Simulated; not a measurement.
# AgCl: properties of a relaxed candidate, part 4 of 4

The task, for AgCl: compute bands, density of states and charges, tighten the relaxation, compute its phonons and get the carriers' masses.

DFT PBE, scalar-relativistic, plane waves, PAW. The steps go on from the part before.

### 6 Seeking the band edges over the whole zone

The input, input.yaml:

```yaml
crystal:
  lattice:
    - [0.0, 3.0296700899, 3.0296700899]
    - [3.0296700899, 0.0, 3.0296700899]
    - [3.0296700899, 3.0296700899, 0.0]
  atoms:
    - { symbol: Ag, position: [0.0, 0.0, 0.0] }
    - { symbol: Cl, position: [0.25, 0.25, 0.25] }
basis:
  ecutwfc: 420
kpoints:
  mp_grid: { grid: [8, 8, 8] }
  band_path: { path: [VBM, CBM], npoints: 2 }
hamiltonian:
  xc: pbe
scf:
  occupations: { method: gaussian, width: 0.02 }
output:
  forces: false
  stress: false
  eigenvalues: true
checkpoint:
  read: start.run
  write: ck
  compress: false
  write_wavefunctions: false
  write_every: 100000
```

Command:

```bash
> dft run input.yaml --threads 1 --pin off --max-ram 2048MiB --backend cpu --events-out ev --progress --plain --runs-dir out
```

The program printed, cut to the lines that bear on the results:

```text
Warning: checkpoint.read: basis.xc_grid differs: saved 2, current 1 (points along each axis for each point of the dense box; where the key is left out runs that use forces, runs that use the stress, dielectric runs by a finite field, finite-displacement phonons, runs of [...]
Warning: RAYON_NUM_THREADS=1 ignored (pool sized by the plan → 1); use --threads N
[...]
Pseudopotentials: kind: paw
Pseudopotential: Ag, paw, valence charge 19, recommended cutoff 420 eV (normal), Ag.paw
Pseudopotential: Cl, paw, valence charge 7, recommended cutoff 420 eV (normal), Cl.paw
Functional definition: PBE
[...]
NSCF: frozen V_eff on 16 k-points
NSCF: frozen V_eff on 16 k-points
NSCF: frozen V_eff on 5 k-points
NSCF: frozen V_eff on 2 k-points
NSCF: frozen V_eff on 2 k-points
NSCF: frozen V_eff on 2 k-points
NSCF: frozen V_eff on 2 k-points
NSCF: frozen V_eff on 2 k-points
NSCF: frozen V_eff on 3 k-points
SCF converged after 2 iterations
Free energy (F): -8670.948417 eV
[...]
E sigma→0 (E₀):  -8670.948417 eV
Fermi energy:    5.331654 eV
[...]
--- Band table (eV; the first three rows and the last of 29) ---
  k-point 0: bands = ["-84.7933", "-48.3275", "-48.3275", "-48.3275", "-9.9783", "0.8038", "0.8038", "0.8038", "2.6683", "2.6683", "4.6841", "4.6841", "4.6841", "5.9789", "12.7427", "12.7427", "12.7427"]
[...]
```

Run time: 3 s. Hardware: 1 thread of Arm Neoverse V2, shared host; peak memory 0.29 GiB.

start.run is the saved state of the run that this one goes on from.

### 7 Eigenvalues a small step from each edge

The input, input.yaml:

```yaml
crystal:
  lattice:
    - [0.0, 3.0296700899, 3.0296700899]
    - [3.0296700899, 0.0, 3.0296700899]
    - [3.0296700899, 3.0296700899, 0.0]
  atoms:
    - { symbol: Ag, position: [0.0, 0.0, 0.0] }
    - { symbol: Cl, position: [0.25, 0.25, 0.25] }
basis:
  ecutwfc: 420
kpoints:
  mp_grid: { grid: [8, 8, 8] }
hamiltonian:
  xc: pbe
scf:
  occupations: { method: gaussian, width: 0.02 }
output:
  forces: false
  stress: false
  eigenvalues: true
  eigenstates:
    kpoints:
      - [0.0, 0.0, 0.0]
      - [0.0, 0.009643739, 0.009643739]
      - [0.0, -0.009643739, -0.009643739]
      - [0.009643739, 0.0, 0.009643739]
      - [-0.009643739, 0.0, -0.009643739]
      - [0.009643739, 0.009643739, 0.0]
      - [-0.009643739, -0.009643739, 0.0]
      - [0.006819154, 0.006819154, 0.013638307]
      - [-0.006819154, -0.006819154, -0.013638307]
      - [0.006819154, 0.013638307, 0.006819154]
      - [-0.006819154, -0.013638307, -0.006819154]
      - [0.013638307, 0.006819154, 0.006819154]
      - [-0.013638307, -0.006819154, -0.006819154]
      - [0.011135631, 0.011135631, 0.011135631]
      - [-0.011135631, -0.011135631, -0.011135631]
      - [0.0, 0.0, 0.0]
      - [0.0, 0.009643739, 0.009643739]
      - [0.0, -0.009643739, -0.009643739]
      - [0.009643739, 0.0, 0.009643739]
      - [-0.009643739, 0.0, -0.009643739]
      - [0.009643739, 0.009643739, 0.0]
      - [-0.009643739, -0.009643739, 0.0]
      - [0.006819154, 0.006819154, 0.013638307]
      - [-0.006819154, -0.006819154, -0.013638307]
      - [0.006819154, 0.013638307, 0.006819154]
      - [-0.006819154, -0.013638307, -0.006819154]
      - [0.013638307, 0.006819154, 0.006819154]
      - [-0.013638307, -0.006819154, -0.006819154]
      - [0.011135631, 0.011135631, 0.011135631]
      - [-0.011135631, -0.011135631, -0.011135631]
    e_range: [-2.794749, 2.794749]
checkpoint:
  read: start.run
  write: ck
  compress: false
  write_wavefunctions: false
  write_every: 100000
```

Command:

```bash
> dft run input.yaml --threads 1 --pin off --max-ram 2048MiB --backend cpu --events-out ev --progress --plain --runs-dir out
```

The program printed, cut to the lines that bear on the results:

```text
[...]
NSCF: frozen V_eff on 30 k-points
SCF converged after 2 iterations
Free energy (F): -8670.948417 eV
[...]
E sigma→0 (E₀):  -8670.948417 eV
Fermi energy:    5.331654 eV
[...]
--- Band table (eV; the first three rows and the last of 29) ---
  k-point 0: bands = ["-84.7933", "-48.3275", "-48.3275", "-48.3275", "-9.9783", "0.8038", "0.8038", "0.8038", "2.6683", "2.6683", "4.6841", "4.6841", "4.6841", "5.9789", "12.7427", "12.7427", "12.7427"]
[...]
```

Run time: 3 s. Hardware: 1 thread of Arm Neoverse V2, shared host; peak memory 0.29 GiB.

The search puts the valence top at k = (0.000, 0.000, 0.000) and the conduction bottom at (0.000, 0.000, 0.000), 1.29 eV apart.

Effective masses from the curvature, by central differences over 0.02 1/Å, in electron masses along Cartesian directions (n/a: flat, of the wrong sign, or not an extremum):

```
 carrier  band     x     y     z  [110]  [101]  [011]  [111]
    hole    13  1.40  1.40  1.40   4.79   4.79   4.79   2.65
    hole    12  1.40  1.40  1.40   1.40   1.40   1.40   2.65
    hole    11  0.50  0.50  0.50   0.40   0.40   0.40   0.38
electron    14  0.31  0.31  0.31   0.31   0.31   0.31   0.31
```

Spin-orbit coupling is left out. With atoms this heavy it splits and remixes the bands at the edges, so these masses, of holes above all, would change.

### 8 Summary of results

The summary covers parts 1 to 4.

```
                                                quantity                                         value
                                                     gap                   1.29 eV, direct on the path
                                           Bader charges                          Ag +0.55, Cl -0.55 e
highest frequency on the q mesh (Γ without the LO field)                                      194 cm⁻¹
                                       zero-point energy                                 19.0 meV/atom
                                      S and C_V at 300 K                        6.12 and 2.92 k_B/atom
                                       gap over the zone                               1.29 eV, direct
           valence top, conduction bottom (fractional k)  (0.000, 0.000, 0.000), (0.000, 0.000, 0.000)
                                             hole masses  0.38 to 4.79 m0 along the directions sampled
                                         electron masses  0.31 to 0.31 m0 along the directions sampled
```

**Reading.** The gap is 1.29 eV, with the valence top at Γ and the conduction bottom at Γ on the path. Of the projected weight, the top eV of the valence band is Ag 4d (60 %) and Cl 3p (39 %), and the lowest eV of the conduction band Ag 5s (76 %). Bader charges of up to 0.5 e point to polar bonding. On the 4×4×4 q mesh all modes are real. At 300 K the heat capacity has reached 97 % of the Dulong–Petit value, so most modes are already excited. The curvatures give 0.31 m0 for electrons and 0.38 to 4.79 m0 for holes. These cover the sampled directions only.
